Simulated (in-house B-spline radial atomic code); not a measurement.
**Fm²⁺: a fraction of an electron removed from 5f**

The exact energy is linear between whole electron numbers. How far does r2SCAN0 stray from that for Fm²⁺, with charge removed from 5f step by step?

Program: in-house B-spline radial atomic code version 1. Level of theory: scalar-relativistic (spin-free one-electron X2C) r2SCAN0, spin-polarised, spherical fractional occupations, Fermi nucleus, basis-set limit. These are calculated values, not measurements, unless marked.

## Step 1: Starting point

| Quantity | Value |
| --- | --- |
| element | fermium (Z = 100) |
| charge | +2 |
| electrons | 98 |
| configuration | [Rn] 5f12 |
| Hamiltonian | scalar-relativistic (X2C) |
| nucleus | Fermi, rms radius 5.885 fm |

The outer shells:

[Rn] 5f12
```
[Rn] core
5f [↑↓][↑↓][↑↓][↑↓][↑↓][↑ ][↑ ]
```

Where spins are not typed, each open shell is filled with up spins first.

## Step 2: The start, at fraction 0

Settings, as recorded:

```ini
Z = 100
electrons = 98.0
configuration = [Rn] 5f12
hamiltonian = x2c
method = r2scan0
spin_polarised = True
nucleus = fermi
rms_radius = 5.885171946257791
mass_number = 257
atomic_mass = 257.095105419
speed_of_light = 137.035999084
```

Main fields of the result record, rounded:

```text
{
  "status": "converged",
  "scf [iteration, energy, orbital gradient]": [
    [1, -34740.8824964, 0.267],
    [2, -34740.9104904, 0.00548],
    [3, -34740.9110082, 0.00237],
    [4, -34740.9110824, 0.001],
    [5, -34740.9110738, 0.000817],
    [6, -34740.9110966, 0.000265],
    [7, -34740.911099, 5.21e-05],
    [8, -34740.9110991, 8.2e-06],
    [9, -34740.9110991, 1.63e-06],
    [10, -34740.9110991, 7.84e-08]
  ],
  "energy [hartree]": {"total": -34740.9110991, "kinetic": 44772.7952738, "nuclear": -91759.2676669, "coulomb": 12814.3907902, "exact_exchange": -139.883064883, "xc": -428.946431301},
  "orbitals [hartree, bohr; first row names the columns]": [
    ["name", "occ", "eps", "<r>", "<r^2>", "<1/r>", "r_max"],
    ["1s up", 1.0, -5225.937, 0.011006, 0.0001784, 170.92, 0.0057992],
    ["1s down", 1.0, -5225.937, 0.011006, 0.0001784, 170.92, 0.0057992],
    ["2s up", 1.0, -1012.4309, 0.04918, 0.0029451, 41.536, 0.041987],
    ["2s down", 1.0, -1012.4308, 0.049179, 0.0029451, 41.536, 0.041987],
    ["2p up", 3.0, -822.94735, 0.047119, 0.0027455, 27.811, 0.036048],
    ["2p down", 3.0, -822.94705, 0.047119, 0.0027455, 27.811, 0.036048],
    ["3s up", 1.0, -264.00517, 0.12926, 0.019305, 14.4, 0.12044],
    ["3s down", 1.0, -263.98801, 0.12926, 0.019303, 14.401, 0.12044],
    ["3p up", 3.0, -211.93331, 0.13484, 0.021239, 10.836, 0.12444],
    ["3p down", 3.0, -211.91454, 0.13483, 0.021238, 10.837, 0.12443],
    ["3d up", 5.0, -168.52116, 0.12459, 0.018147, 9.6129, 0.10277],
    ["3d down", 5.0, -168.50456, 0.12458, 0.018145, 9.6134, 0.10276],
    ["4s up", 1.0, -71.477571, 0.27908, 0.088089, 6.0081, 0.26752],
    ["4s down", 1.0, -71.469315, 0.2791, 0.088102, 6.007, 0.26753],
    ["4p up", 3.0, -54.329604, 0.30237, 0.104, 4.8022, 0.28807],
    ["4p down", 3.0, -54.323802, 0.30238, 0.10401, 4.8016, 0.28808],
    ["4d up", 5.0, -37.862167, 0.31455, 0.11385, 4.2321, 0.2922],
    ["4d down", 5.0, -37.854927, 0.31455, 0.11383, 4.2318, 0.29223],
    ["5s up", 1.0, -17.0091, 0.57046, 0.36389, 2.65, 0.54605],
    ["5s down", 1.0, -16.960412, 0.56976, 0.36302, 2.6549, 0.54561],
    ["5p up", 3.0, -11.490252, 0.64234, 0.46321, 2.1617, 0.60711],
    ["5p down", 3.0, -11.423649, 0.64147, 0.46201, 2.1658, 0.60648],
    ["4f up", 7.0, -21.788905, 0.30485, 0.1079, 3.8667, 0.25021],
    ["4f down", 7.0, -21.771332, 0.30488, 0.1079, 3.8661, 0.25029],
    ["5d up", 5.0, -5.8557344, 0.74633, 0.63295, 1.7891, 0.67984],
    ["5d down", 5.0, -5.7690827, 0.74556, 0.63185, 1.792, 0.67897],
    ["6s up", 1.0, -2.9029729, 1.262, 1.7827, 1.0857, 1.1488],
    ["6s down", 1.0, -2.851425, 1.2687, 1.8022, 1.078, 1.1515],
    ["6p up", 3.0, -1.5765571, 1.576, 2.7982, 0.82397, 1.3863],
    ["6p down", 3.0, -1.5445248, 1.5891, 2.8456, 0.81542, 1.3931],
    ["5f up", 7.0, -0.82881831, 1.0924, 1.4647, 1.2247, 0.82419],
    ["5f down", 5.0, -0.70988466, 1.1207, 1.5605, 1.2041, 0.82694]
  ],
  "sum_r [bohr^k]": {"-1": 976.8765, "1": 50.22997, "2": 52.21767}
}
```

Run time: 0.55 s. Hardware: 1 thread, shared host.

Meta-GGA runs start from a PBE run whose iterations are not counted.

## Step 3: 0.12 electron removed from 5f

Settings: those of step 2 with these lines changed.

```diff
@@ -1,4 +1,4 @@
 Z = 100
-electrons = 98.0
-configuration = [Rn] 5f12
+electrons = 97.88
+configuration = [Rn] 5f11.88
 hamiltonian = x2c
```

From the record:

```text
{
  "status": "converged",
  "iterations": 10,
  "energy [hartree]": {"total": -34740.8223886, "kinetic": 44772.7756571, "nuclear": -91752.5506303, "coulomb": 12807.7089957, "exact_exchange": -139.864183045, "xc": -428.892228027},
  "orbitals [hartree, bohr; first row names the columns]": [
    ["name", "occ", "eps", "<r>"],
    ["1s up", 1.0, -5226.0046, 0.011006],
    ["1s down", 1.0, -5226.0046, 0.011006],
    ["2s up", 1.0, -1012.4997, 0.04918],
    ["2s down", 1.0, -1012.4995, 0.049179],
    ["2p up", 3.0, -823.0161, 0.047119],
    ["2p down", 3.0, -823.01579, 0.047119],
    ["3s up", 1.0, -264.0756, 0.12926],
    ["3s down", 1.0, -264.05737, 0.12926],
    ["3p up", 3.0, -212.0038, 0.13484],
    ["3p down", 3.0, -211.98384, 0.13483],
    ["3d up", 5.0, -168.59154, 0.12459],
    ["3d down", 5.0, -168.5739, 0.12458],
    ["4s up", 1.0, -71.547735, 0.27908],
    ["4s down", 1.0, -71.538963, 0.2791],
    ["4p up", 3.0, -54.39966, 0.30237],
    ["4p down", 3.0, -54.393496, 0.30238],
    ["4d up", 5.0, -37.932251, 0.31455],
    ["4d down", 5.0, -37.924558, 0.31455],
    ["5s up", 1.0, -17.080345, 0.57046],
    ["5s down", 1.0, -17.028589, 0.56972],
    ["5p up", 3.0, -11.56154, 0.64231],
    ["5p down", 3.0, -11.490759, 0.64139],
    ["4f up", 7.0, -21.859359, 0.30485],
    ["4f down", 7.0, -21.840683, 0.30488],
    ["5d up", 5.0, -5.9265646, 0.74617],
    ["5d down", 5.0, -5.8345237, 0.74536],
    ["6s up", 1.0, -2.9670772, 1.2601],
    ["6s down", 1.0, -2.9124351, 1.2671],
    ["6p up", 3.0, -1.6351216, 1.5703],
    ["6p down", 3.0, -1.6010819, 1.5838],
    ["5f up", 7.0, -0.89535723, 1.0863],
    ["5f down", 4.88, -0.76877741, 1.1145]
  ],
  "sum_r [bohr^k]": {"-1": 976.8094, "1": 49.98393, "2": 51.63231},
  "energy_minus_base [hartree]": 0.0887105527
}
```

Run time: 0.54 s. Hardware: 1 thread, shared host.

energy_minus_base is the energy less that of the reference run.

## Step 4: 0.15 electron removed from 5f

Settings: those of step 3 with these lines changed.

```diff
@@ -1,4 +1,4 @@
 Z = 100
-electrons = 97.88
-configuration = [Rn] 5f11.88
+electrons = 97.85
+configuration = [Rn] 5f11.85
 hamiltonian = x2c
```

From the record:

```text
{
  "status": "converged",
  "iterations": 10,
  "energy [hartree]": {"total": -34740.7991024, "kinetic": 44772.7699556, "nuclear": -91750.8538859, "coulomb": 12806.0227733, "exact_exchange": -139.85945381, "xc": -428.878491606},
  "orbitals [hartree, bohr; first row names the columns]": [
    ["name", "occ", "eps", "<r>"],
    ["1s up", 1.0, -5226.0216, 0.011006],
    ["1s down", 1.0, -5226.0217, 0.011006],
    ["2s up", 1.0, -1012.5171, 0.04918],
    ["2s down", 1.0, -1012.5169, 0.049179],
    ["2p up", 3.0, -823.03347, 0.047119],
    ["2p down", 3.0, -823.03316, 0.047119],
    ["3s up", 1.0, -264.09339, 0.12926],
    ["3s down", 1.0, -264.07489, 0.12926],
    ["3p up", 3.0, -212.02161, 0.13484],
    ["3p down", 3.0, -212.00136, 0.13483],
    ["3d up", 5.0, -168.60932, 0.12459],
    ["3d down", 5.0, -168.59142, 0.12458],
    ["4s up", 1.0, -71.565462, 0.27908],
    ["4s down", 1.0, -71.55656, 0.2791],
    ["4p up", 3.0, -54.417359, 0.30237],
    ["4p down", 3.0, -54.411104, 0.30238],
    ["4d up", 5.0, -37.949957, 0.31455],
    ["4d down", 5.0, -37.94215, 0.31455],
    ["5s up", 1.0, -17.098337, 0.57046],
    ["5s down", 1.0, -17.045808, 0.56971],
    ["5p up", 3.0, -11.579538, 0.64231],
    ["5p down", 3.0, -11.507707, 0.64137],
    ["4f up", 7.0, -21.877158, 0.30485],
    ["4f down", 7.0, -21.858204, 0.30488],
    ["5d up", 5.0, -5.9444407, 0.74613],
    ["5d down", 5.0, -5.8510456, 0.74531],
    ["6s up", 1.0, -2.9832298, 1.2596],
    ["6s down", 1.0, -2.9278123, 1.2667],
    ["6p up", 3.0, -1.6498717, 1.5688],
    ["6p down", 3.0, -1.6153281, 1.5825],
    ["5f up", 7.0, -0.91214423, 1.0848],
    ["5f down", 4.85, -0.78364195, 1.113]
  ],
  "sum_r [bohr^k]": {"-1": 976.7925, "1": 49.92309, "2": 51.48924},
  "energy_minus_base [hartree]": 0.111996699
}
```

Run time: 0.53 s. Hardware: 1 thread, shared host.

## Step 5: 0.33 electron removed from 5f

Settings: those of step 4 with these lines changed.

```diff
@@ -1,4 +1,4 @@
 Z = 100
-electrons = 97.85
-configuration = [Rn] 5f11.85
+electrons = 97.67
+configuration = [Rn] 5f11.67
 hamiltonian = x2c
```

From the record:

```text
{
  "status": "converged",
  "iterations": 10,
  "energy [hartree]": {"total": -34740.6499462, "kinetic": 44772.728826, "nuclear": -91740.5313251, "coulomb": 12795.778169, "exact_exchange": -139.831036128, "xc": -428.794579927},
  "orbitals [hartree, bohr; first row names the columns]": [
    ["name", "occ", "eps", "<r>"],
    ["1s up", 1.0, -5226.1256, 0.011006],
    ["1s down", 1.0, -5226.1256, 0.011006],
    ["2s up", 1.0, -1012.6228, 0.04918],
    ["2s down", 1.0, -1012.6227, 0.04918],
    ["2p up", 3.0, -823.13918, 0.047119],
    ["2p down", 3.0, -823.13884, 0.047119],
    ["3s up", 1.0, -264.20171, 0.12926],
    ["3s down", 1.0, -264.18156, 0.12926],
    ["3p up", 3.0, -212.13, 0.13484],
    ["3p down", 3.0, -212.10795, 0.13483],
    ["3d up", 5.0, -168.71755, 0.12459],
    ["3d down", 5.0, -168.69806, 0.12458],
    ["4s up", 1.0, -71.673326, 0.27908],
    ["4s down", 1.0, -71.66364, 0.27911],
    ["4p up", 3.0, -54.525052, 0.30237],
    ["4p down", 3.0, -54.518246, 0.30238],
    ["4d up", 5.0, -38.057691, 0.31455],
    ["4d down", 5.0, -38.049192, 0.31454],
    ["5s up", 1.0, -17.207747, 0.57045],
    ["5s down", 1.0, -17.150545, 0.56964],
    ["5p up", 3.0, -11.688957, 0.64226],
    ["5p down", 3.0, -11.610768, 0.64124],
    ["4f up", 7.0, -21.985458, 0.30485],
    ["4f down", 7.0, -21.964826, 0.30488],
    ["5d up", 5.0, -6.0530604, 0.74588],
    ["5d down", 5.0, -5.9514814, 0.74499],
    ["6s up", 1.0, -3.0811619, 1.2567],
    ["6s down", 1.0, -3.0210773, 1.2644],
    ["6p up", 3.0, -1.73925, 1.5603],
    ["6p down", 3.0, -1.7016662, 1.5746],
    ["5f up", 7.0, -1.0140993, 1.0762],
    ["5f down", 4.67, -0.87397124, 1.1042]
  ],
  "sum_r [bohr^k]": {"-1": 976.6894, "1": 49.56334, "2": 50.65593},
  "energy_minus_base [hartree]": 0.261152897
}
```

It took 0.54 s on 1 thread, shared host.

## Step 6: 0.42 electron removed from 5f

Settings: those of step 5 with these lines changed.

```diff
@@ -1,4 +1,4 @@
 Z = 100
-electrons = 97.67
-configuration = [Rn] 5f11.67
+electrons = 97.58
+configuration = [Rn] 5f11.58
 hamiltonian = x2c
```

From the record:

```text
{
  "status": "converged",
  "iterations": 10,
  "energy [hartree]": {"total": -34740.5692279, "kinetic": 44772.7036895, "nuclear": -91735.2812066, "coulomb": 12790.5768055, "exact_exchange": -139.816817063, "xc": -428.75169933},
  "orbitals [hartree, bohr; first row names the columns]": [
    ["name", "occ", "eps", "<r>"],
    ["1s up", 1.0, -5226.1784, 0.011006],
    ["1s down", 1.0, -5226.1785, 0.011006],
    ["2s up", 1.0, -1012.6767, 0.04918],
    ["2s down", 1.0, -1012.6765, 0.04918],
    ["2p up", 3.0, -823.19296, 0.047119],
    ["2p down", 3.0, -823.1926, 0.047119],
    ["3s up", 1.0, -264.25682, 0.12926],
    ["3s down", 1.0, -264.23585, 0.12926],
    ["3p up", 3.0, -212.18515, 0.13484],
    ["3p down", 3.0, -212.16219, 0.13483],
    ["3d up", 5.0, -168.77263, 0.12459],
    ["3d down", 5.0, -168.75233, 0.12458],
    ["4s up", 1.0, -71.728199, 0.27908],
    ["4s down", 1.0, -71.718117, 0.27911],
    ["4p up", 3.0, -54.579835, 0.30236],
    ["4p down", 3.0, -54.572751, 0.30238],
    ["4d up", 5.0, -38.112493, 0.31456],
    ["4d down", 5.0, -38.103645, 0.31454],
    ["5s up", 1.0, -17.263364, 0.57045],
    ["5s down", 1.0, -17.203797, 0.5696],
    ["5p up", 3.0, -11.744555, 0.64224],
    ["5p down", 3.0, -11.663155, 0.64118],
    ["4f up", 7.0, -22.040549, 0.30485],
    ["4f down", 7.0, -22.019068, 0.30488],
    ["5d up", 5.0, -6.1082187, 0.74574],
    ["5d down", 5.0, -6.0025099, 0.74483],
    ["6s up", 1.0, -3.1307576, 1.2553],
    ["6s down", 1.0, -3.0683298, 1.2632],
    ["6p up", 3.0, -1.7844848, 1.556],
    ["6p down", 3.0, -1.74537, 1.5707],
    ["5f up", 7.0, -1.0658455, 1.072],
    ["5f down", 4.58, -0.91984615, 1.1]
  ],
  "sum_r [bohr^k]": {"-1": 976.6369, "1": 49.38666, "2": 50.25423},
  "energy_minus_base [hartree]": 0.341871206
}
```

Run time: 0.54 s. Hardware: 1 thread, shared host.

## Step 7: 0.5 electron removed from 5f

Settings: those of step 6 with these lines changed.

```diff
@@ -1,4 +1,4 @@
 Z = 100
-electrons = 97.58
-configuration = [Rn] 5f11.58
+electrons = 97.5
+configuration = [Rn] 5f11.5
 hamiltonian = x2c
```

From the record:

```text
{
  "status": "converged",
  "iterations": 9,
  "energy [hartree]": {"total": -34740.4939962, "kinetic": 44772.6784491, "nuclear": -91730.5654017, "coulomb": 12785.9102138, "exact_exchange": -139.804179448, "xc": -428.713077871},
  "orbitals [hartree, bohr; first row names the columns]": [
    ["name", "occ", "eps", "<r>"],
    ["1s up", 1.0, -5226.2259, 0.011006],
    ["1s down", 1.0, -5226.226, 0.011006],
    ["2s up", 1.0, -1012.725, 0.04918],
    ["2s down", 1.0, -1012.7248, 0.04918],
    ["2p up", 3.0, -823.24128, 0.047119],
    ["2p down", 3.0, -823.24091, 0.047119],
    ["3s up", 1.0, -264.30634, 0.12926],
    ["3s down", 1.0, -264.28462, 0.12926],
    ["3p up", 3.0, -212.2347, 0.13484],
    ["3p down", 3.0, -212.21093, 0.13483],
    ["3d up", 5.0, -168.82211, 0.12459],
    ["3d down", 5.0, -168.80109, 0.12458],
    ["4s up", 1.0, -71.777492, 0.27908],
    ["4s down", 1.0, -71.767055, 0.27911],
    ["4p up", 3.0, -54.629045, 0.30236],
    ["4p down", 3.0, -54.621712, 0.30238],
    ["4d up", 5.0, -38.16172, 0.31456],
    ["4d down", 5.0, -38.15256, 0.31454],
    ["5s up", 1.0, -17.313298, 0.57045],
    ["5s down", 1.0, -17.251616, 0.56957],
    ["5p up", 3.0, -11.794462, 0.64221],
    ["5p down", 3.0, -11.710187, 0.64112],
    ["4f up", 7.0, -22.090035, 0.30485],
    ["4f down", 7.0, -22.067794, 0.30488],
    ["5d up", 5.0, -6.1577107, 0.74562],
    ["5d down", 5.0, -6.0483099, 0.74468],
    ["6s up", 1.0, -3.1751832, 1.254],
    ["6s down", 1.0, -3.110667, 1.2621],
    ["6p up", 3.0, -1.8249892, 1.5523],
    ["6p down", 3.0, -1.7845075, 1.5672],
    ["5f up", 7.0, -1.1122608, 1.0684],
    ["5f down", 4.5, -0.9610103, 1.0964]
  ],
  "sum_r [bohr^k]": {"-1": 976.5898, "1": 49.23129, "2": 49.90489},
  "energy_minus_base [hartree]": 0.417102959
}
```

It took 0.52 s on 1 thread, shared host.

## Step 8: 0.56 electron removed from 5f

Settings: those of step 7 with these lines changed.

```diff
@@ -1,4 +1,4 @@
 Z = 100
-electrons = 97.5
-configuration = [Rn] 5f11.5
+electrons = 97.44
+configuration = [Rn] 5f11.44
 hamiltonian = x2c
```

From the record:

```text
{
  "status": "converged",
  "iterations": 9,
  "energy [hartree]": {"total": -34740.4354037, "kinetic": 44772.6580735, "nuclear": -91726.999968, "coulomb": 12782.3850218, "exact_exchange": -139.7947105, "xc": -428.683820526},
  "orbitals [hartree, bohr; first row names the columns]": [
    ["name", "occ", "eps", "<r>"],
    ["1s up", 1.0, -5226.2618, 0.011006],
    ["1s down", 1.0, -5226.2619, 0.011006],
    ["2s up", 1.0, -1012.7616, 0.04918],
    ["2s down", 1.0, -1012.7614, 0.04918],
    ["2p up", 3.0, -823.27781, 0.047119],
    ["2p down", 3.0, -823.27743, 0.047119],
    ["3s up", 1.0, -264.34378, 0.12926],
    ["3s down", 1.0, -264.32151, 0.12926],
    ["3p up", 3.0, -212.27217, 0.13484],
    ["3p down", 3.0, -212.24779, 0.13483],
    ["3d up", 5.0, -168.85952, 0.12459],
    ["3d down", 5.0, -168.83797, 0.12458],
    ["4s up", 1.0, -71.814765, 0.27908],
    ["4s down", 1.0, -71.804061, 0.27911],
    ["4p up", 3.0, -54.666256, 0.30236],
    ["4p down", 3.0, -54.658735, 0.30238],
    ["4d up", 5.0, -38.198942, 0.31455],
    ["4d down", 5.0, -38.189546, 0.31454],
    ["5s up", 1.0, -17.351043, 0.57044],
    ["5s down", 1.0, -17.287763, 0.56955],
    ["5p up", 3.0, -11.83218, 0.64219],
    ["5p down", 3.0, -11.745736, 0.64108],
    ["4f up", 7.0, -22.127453, 0.30485],
    ["4f down", 7.0, -22.10464, 0.30488],
    ["5d up", 5.0, -6.1951031, 0.74552],
    ["5d down", 5.0, -6.0829199, 0.74456],
    ["6s up", 1.0, -3.2087043, 1.253],
    ["6s down", 1.0, -3.1426181, 1.2613],
    ["6p up", 3.0, -1.8555437, 1.5495],
    ["6p down", 3.0, -1.8140331, 1.5646],
    ["5f up", 7.0, -1.1473213, 1.0658],
    ["5f down", 4.44, -0.99211228, 1.0937]
  ],
  "sum_r [bohr^k]": {"-1": 976.5542, "1": 49.11575, "2": 49.64737},
  "energy_minus_base [hartree]": 0.475695428
}
```

Run time: 0.52 s. Hardware: 1 thread, shared host.

## Step 9: 0.68 electron removed from 5f

Settings: those of step 8 with these lines changed.

```diff
@@ -1,4 +1,4 @@
 Z = 100
-electrons = 97.44
-configuration = [Rn] 5f11.44
+electrons = 97.32
+configuration = [Rn] 5f11.32
 hamiltonian = x2c
```

From the record:

```text
{
  "status": "converged",
  "iterations": 9,
  "energy [hartree]": {"total": -34740.3125911, "kinetic": 44772.6129796, "nuclear": -91719.7954024, "coulomb": 12775.270192, "exact_exchange": -139.775800761, "xc": -428.624559636},
  "orbitals [hartree, bohr; first row names the columns]": [
    ["name", "occ", "eps", "<r>"],
    ["1s up", 1.0, -5226.3343, 0.011006],
    ["1s down", 1.0, -5226.3344, 0.011006],
    ["2s up", 1.0, -1012.8354, 0.04918],
    ["2s down", 1.0, -1012.8352, 0.04918],
    ["2p up", 3.0, -823.35165, 0.04712],
    ["2p down", 3.0, -823.35125, 0.047119],
    ["3s up", 1.0, -264.41947, 0.12926],
    ["3s down", 1.0, -264.39607, 0.12926],
    ["3p up", 3.0, -212.34791, 0.13484],
    ["3p down", 3.0, -212.32229, 0.13483],
    ["3d up", 5.0, -168.93515, 0.12459],
    ["3d down", 5.0, -168.91251, 0.12458],
    ["4s up", 1.0, -71.890089, 0.27907],
    ["4s down", 1.0, -71.878847, 0.27911],
    ["4p up", 3.0, -54.741451, 0.30236],
    ["4p down", 3.0, -54.733552, 0.30238],
    ["4d up", 5.0, -38.27416, 0.31455],
    ["4d down", 5.0, -38.264289, 0.31454],
    ["5s up", 1.0, -17.427284, 0.57044],
    ["5s down", 1.0, -17.360784, 0.56949],
    ["5p up", 3.0, -11.908345, 0.64216],
    ["5p down", 3.0, -11.817535, 0.64098],
    ["4f up", 7.0, -22.203068, 0.30484],
    ["4f down", 7.0, -22.1791, 0.30488],
    ["5d up", 5.0, -6.2705833, 0.74533],
    ["5d down", 5.0, -6.1528009, 0.74433],
    ["6s up", 1.0, -3.276256, 1.251],
    ["6s down", 1.0, -3.2070208, 1.2596],
    ["6p up", 3.0, -1.9170981, 1.5439],
    ["6p down", 3.0, -1.87352, 1.5594],
    ["5f up", 7.0, -1.2180746, 1.0606],
    ["5f down", 4.32, -1.0548972, 1.0885]
  ],
  "sum_r [bohr^k]": {"-1": 976.4823, "1": 48.88712, "2": 49.14329},
  "energy_minus_base [hartree]": 0.598507979
}
```

Run time: 0.51 s. Hardware: 1 thread, shared host.

(Continued in part 2 of 2.)
